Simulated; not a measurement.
# Molecular dynamics of K$_{2}$PtCl$_{4}$

input.yaml

```yaml
accuracy: low
crystal:
  lattice:
    - [7.358971, 0.0, 0.0]
    - [0.0, 7.358971, 0.0]
    - [0.0, 0.0, 8.689537]
  atoms:
    - { symbol: K, position: [0.0, 0.5, 0.25] }
    - { symbol: K, position: [0.5, 0.0, 0.25] }
    - { symbol: Pt, position: [0.0, 0.0, 0.0] }
    - { symbol: Cl, position: [0.2323, 0.2323, 0.0] }
    - { symbol: Cl, position: [0.7677, 0.2323, 0.0] }
    - { symbol: Cl, position: [0.7677, 0.7677, 0.0] }
    - { symbol: Cl, position: [0.2323, 0.7677, 0.0] }
    - { symbol: K, position: [0.0, 0.5, 0.75] }
    - { symbol: K, position: [0.5, 0.0, 0.75] }
    - { symbol: Pt, position: [0.0, 0.0, 0.5] }
    - { symbol: Cl, position: [0.2323, 0.2323, 0.5] }
    - { symbol: Cl, position: [0.7677, 0.2323, 0.5] }
    - { symbol: Cl, position: [0.7677, 0.7677, 0.5] }
    - { symbol: Cl, position: [0.2323, 0.7677, 0.5] }
basis:
  ecutwfc: 420.0
kpoints:
  mp_grid: { grid: [2, 2, 1] }
hamiltonian:
  xc: lda
scf:
  occupations: { method: fermi_dirac, width: 0.17 }
  lower_state_search: "off"
md:
  timestep: 2
  n_steps: 110
  ensemble: nvt_langevin
  temperature: 2000.0
  initial_velocities: maxwell_boltzmann
  seed: 106119
  friction: 0.02
```

Run as:

```bash
$ dft run input.yaml --threads 1 --pin off --max-ram 3072MiB --backend cpu --events-out ev --progress --plain --runs-dir out
```

It starts from an unrelaxed structure (largest force component 0.98 eV/Å).

Output, in part (one step line in 2):

```
md step     0: t =     0.00 fs  T =  1857.1 K  F+E_penalty+E_count = -38844.27774525 eV  E_kin = 3.360760 eV  (9 SCF iters)
md step     2: t =     4.00 fs  T =  1963.2 K  F+E_penalty+E_count = -38844.18491028 eV  E_kin = 3.552628 eV  (9 SCF iters)
md step     4: t =     8.00 fs  T =  1959.2 K  F+E_penalty+E_count = -38844.09960346 eV  E_kin = 3.545407 eV  (9 SCF iters)
md step     6: t =    12.00 fs  T =  1971.7 K  F+E_penalty+E_count = -38843.99648750 eV  E_kin = 3.568096 eV  (7 SCF iters)
md step     8: t =    16.00 fs  T =  1850.9 K  F+E_penalty+E_count = -38843.88094475 eV  E_kin = 3.349522 eV  (7 SCF iters)
md step    10: t =    20.00 fs  T =  1852.9 K  F+E_penalty+E_count = -38843.72926981 eV  E_kin = 3.353119 eV  (9 SCF iters)
md step    12: t =    24.00 fs  T =  1793.8 K  F+E_penalty+E_count = -38843.54888853 eV  E_kin = 3.246188 eV  (6 SCF iters)
md step    14: t =    28.00 fs  T =  1506.9 K  F+E_penalty+E_count = -38843.36455539 eV  E_kin = 2.726918 eV  (7 SCF iters)
md step    16: t =    32.00 fs  T =  1586.7 K  F+E_penalty+E_count = -38843.17286357 eV  E_kin = 2.871319 eV  (6 SCF iters)
md step    18: t =    36.00 fs  T =  1405.3 K  F+E_penalty+E_count = -38843.05663573 eV  E_kin = 2.543047 eV  (6 SCF iters)
md step    20: t =    40.00 fs  T =  1256.7 K  F+E_penalty+E_count = -38842.94104490 eV  E_kin = 2.274157 eV  (7 SCF iters)
md step    22: t =    44.00 fs  T =  1480.8 K  F+E_penalty+E_count = -38842.81659850 eV  E_kin = 2.679776 eV  (6 SCF iters)
md step    24: t =    48.00 fs  T =  1677.5 K  F+E_penalty+E_count = -38842.70734038 eV  E_kin = 3.035681 eV  (7 SCF iters)
md step    26: t =    52.00 fs  T =  1622.2 K  F+E_penalty+E_count = -38842.63042716 eV  E_kin = 2.935518 eV  (6 SCF iters)
md step    28: t =    56.00 fs  T =  1171.1 K  F+E_penalty+E_count = -38842.59228660 eV  E_kin = 2.119358 eV  (7 SCF iters)
md step    30: t =    60.00 fs  T =  1072.8 K  F+E_penalty+E_count = -38842.53026958 eV  E_kin = 1.941412 eV  (8 SCF iters)
md step    32: t =    64.00 fs  T =  1566.2 K  F+E_penalty+E_count = -38842.55382463 eV  E_kin = 2.834239 eV  (6 SCF iters)
md step    34: t =    68.00 fs  T =  1497.7 K  F+E_penalty+E_count = -38842.59584125 eV  E_kin = 2.710314 eV  (7 SCF iters)
md step    36: t =    72.00 fs  T =  1266.6 K  F+E_penalty+E_count = -38842.61322088 eV  E_kin = 2.292028 eV  (7 SCF iters)
md step    38: t =    76.00 fs  T =  1356.0 K  F+E_penalty+E_count = -38842.62072849 eV  E_kin = 2.453909 eV  (7 SCF iters)
md step    40: t =    80.00 fs  T =  1455.5 K  F+E_penalty+E_count = -38842.62734427 eV  E_kin = 2.633894 eV  (9 SCF iters)
md step    42: t =    84.00 fs  T =  1426.6 K  F+E_penalty+E_count = -38842.61138075 eV  E_kin = 2.581670 eV  (7 SCF iters)
md step    44: t =    88.00 fs  T =  1697.6 K  F+E_penalty+E_count = -38842.57583784 eV  E_kin = 3.072017 eV  (8 SCF iters)
md step    46: t =    92.00 fs  T =  1704.0 K  F+E_penalty+E_count = -38842.63223103 eV  E_kin = 3.083690 eV  (7 SCF iters)
md step    48: t =    96.00 fs  T =  1557.1 K  F+E_penalty+E_count = -38842.74180553 eV  E_kin = 2.817878 eV  (7 SCF iters)
md step    50: t =   100.00 fs  T =  1461.9 K  F+E_penalty+E_count = -38842.82897929 eV  E_kin = 2.645586 eV  (9 SCF iters)
md step    52: t =   104.00 fs  T =  1564.6 K  F+E_penalty+E_count = -38842.80221157 eV  E_kin = 2.831435 eV  (7 SCF iters)
md step    54: t =   108.00 fs  T =  1310.1 K  F+E_penalty+E_count = -38842.67191177 eV  E_kin = 2.370778 eV  (6 SCF iters)
md step    56: t =   112.00 fs  T =  1560.0 K  F+E_penalty+E_count = -38842.53032445 eV  E_kin = 2.823057 eV  (7 SCF iters)
md step    58: t =   116.00 fs  T =  1541.4 K  F+E_penalty+E_count = -38842.32415581 eV  E_kin = 2.789313 eV  (7 SCF iters)
md step    60: t =   120.00 fs  T =  1578.8 K  F+E_penalty+E_count = -38842.09788878 eV  E_kin = 2.856975 eV  (8 SCF iters)
md step    62: t =   124.00 fs  T =  1156.0 K  F+E_penalty+E_count = -38841.87969542 eV  E_kin = 2.091869 eV  (6 SCF iters)
md step    64: t =   128.00 fs  T =  1318.7 K  F+E_penalty+E_count = -38841.81823986 eV  E_kin = 2.386422 eV  (7 SCF iters)
md step    66: t =   132.00 fs  T =  1588.7 K  F+E_penalty+E_count = -38841.89400546 eV  E_kin = 2.875021 eV  (7 SCF iters)
md step    68: t =   136.00 fs  T =  1642.8 K  F+E_penalty+E_count = -38842.12735372 eV  E_kin = 2.972920 eV  (7 SCF iters)
md step    70: t =   140.00 fs  T =  2009.8 K  F+E_penalty+E_count = -38842.50596706 eV  E_kin = 3.637016 eV  (9 SCF iters)
md step    72: t =   144.00 fs  T =  2178.0 K  F+E_penalty+E_count = -38842.86884723 eV  E_kin = 3.941442 eV  (7 SCF iters)
md step    74: t =   148.00 fs  T =  2236.4 K  F+E_penalty+E_count = -38843.13997563 eV  E_kin = 4.046991 eV  (7 SCF iters)
md step    76: t =   152.00 fs  T =  1822.4 K  F+E_penalty+E_count = -38843.23679110 eV  E_kin = 3.297974 eV  (7 SCF iters)
md step    78: t =   156.00 fs  T =  2223.2 K  F+E_penalty+E_count = -38843.21431737 eV  E_kin = 4.023254 eV  (7 SCF iters)
md step    80: t =   160.00 fs  T =  2419.5 K  F+E_penalty+E_count = -38843.10767061 eV  E_kin = 4.378390 eV  (9 SCF iters)
md step    82: t =   164.00 fs  T =  2468.8 K  F+E_penalty+E_count = -38842.96414784 eV  E_kin = 4.467632 eV  (7 SCF iters)
md step    84: t =   168.00 fs  T =  2165.8 K  F+E_penalty+E_count = -38842.77013235 eV  E_kin = 3.919288 eV  (7 SCF iters)
md step    86: t =   172.00 fs  T =  2102.6 K  F+E_penalty+E_count = -38842.53038908 eV  E_kin = 3.805001 eV  (7 SCF iters)
md step    88: t =   176.00 fs  T =  1980.6 K  F+E_penalty+E_count = -38842.23530071 eV  E_kin = 3.584211 eV  (6 SCF iters)
md step    90: t =   180.00 fs  T =  1979.4 K  F+E_penalty+E_count = -38841.87032077 eV  E_kin = 3.582040 eV  (9 SCF iters)
md step    92: t =   184.00 fs  T =  1560.9 K  F+E_penalty+E_count = -38841.59170952 eV  E_kin = 2.824744 eV  (7 SCF iters)
md step    94: t =   188.00 fs  T =  1668.1 K  F+E_penalty+E_count = -38841.64182609 eV  E_kin = 3.018722 eV  (7 SCF iters)
md step    96: t =   192.00 fs  T =  1808.3 K  F+E_penalty+E_count = -38841.85762128 eV  E_kin = 3.272334 eV  (7 SCF iters)
md step    98: t =   196.00 fs  T =  2210.8 K  F+E_penalty+E_count = -38842.07490200 eV  E_kin = 4.000749 eV  (7 SCF iters)
md step   100: t =   200.00 fs  T =  2206.5 K  F+E_penalty+E_count = -38842.29019528 eV  E_kin = 3.992915 eV  (9 SCF iters)
md step   102: t =   204.00 fs  T =  2043.5 K  F+E_penalty+E_count = -38842.48171210 eV  E_kin = 3.698058 eV  (7 SCF iters)
md step   104: t =   208.00 fs  T =  2481.8 K  F+E_penalty+E_count = -38842.60806851 eV  E_kin = 4.491095 eV  (7 SCF iters)
md step   106: t =   212.00 fs  T =  2586.8 K  F+E_penalty+E_count = -38842.71272721 eV  E_kin = 4.681262 eV  (7 SCF iters)
md step   108: t =   216.00 fs  T =  2654.5 K  F+E_penalty+E_count = -38842.79327295 eV  E_kin = 4.803631 eV  (7 SCF iters)
md step   110: t =   220.00 fs  T =  2633.2 K  F+E_penalty+E_count = -38842.79960110 eV  E_kin = 4.765233 eV  (9 SCF iters)
```

The run went to its last step. A run of 0.22 ps of so small a system gives no equilibrium averages. Limits of this set-up: coarse k mesh, low accuracy level.

Mean squared displacements from the first frame to the last, about the centre of mass: K 0.43 Å², Pt 0.06 Å², Cl 0.22 Å².

Last frame:

```xyz
14
Lattice="7.3590 0.0000 0.0000 0.0000 7.3590 0.0000 0.0000 0.0000 8.6895" Properties=species:S:1:pos:R:3
K -0.015 4.114 2.502
K 3.577 -0.158 1.853
Pt 0.415 -0.042 0.131
Cl 1.842 1.863 0.277
Cl 6.381 1.739 0.132
Cl 6.045 5.515 0.304
Cl 1.794 5.449 0.256
K -0.353 3.766 6.547
K 3.293 -0.290 7.201
Pt 0.154 -0.357 4.570
Cl 2.036 1.173 4.722
Cl 6.019 1.387 4.070
Cl 5.631 5.679 4.987
Cl 2.109 5.541 5.262
```

Run time: 12 min on 1 thread of Intel(R) Xeon(R) Platinum 8375C CPU @ 2.90GHz (Ice Lake) (shared host), peak memory 0.74 GiB.
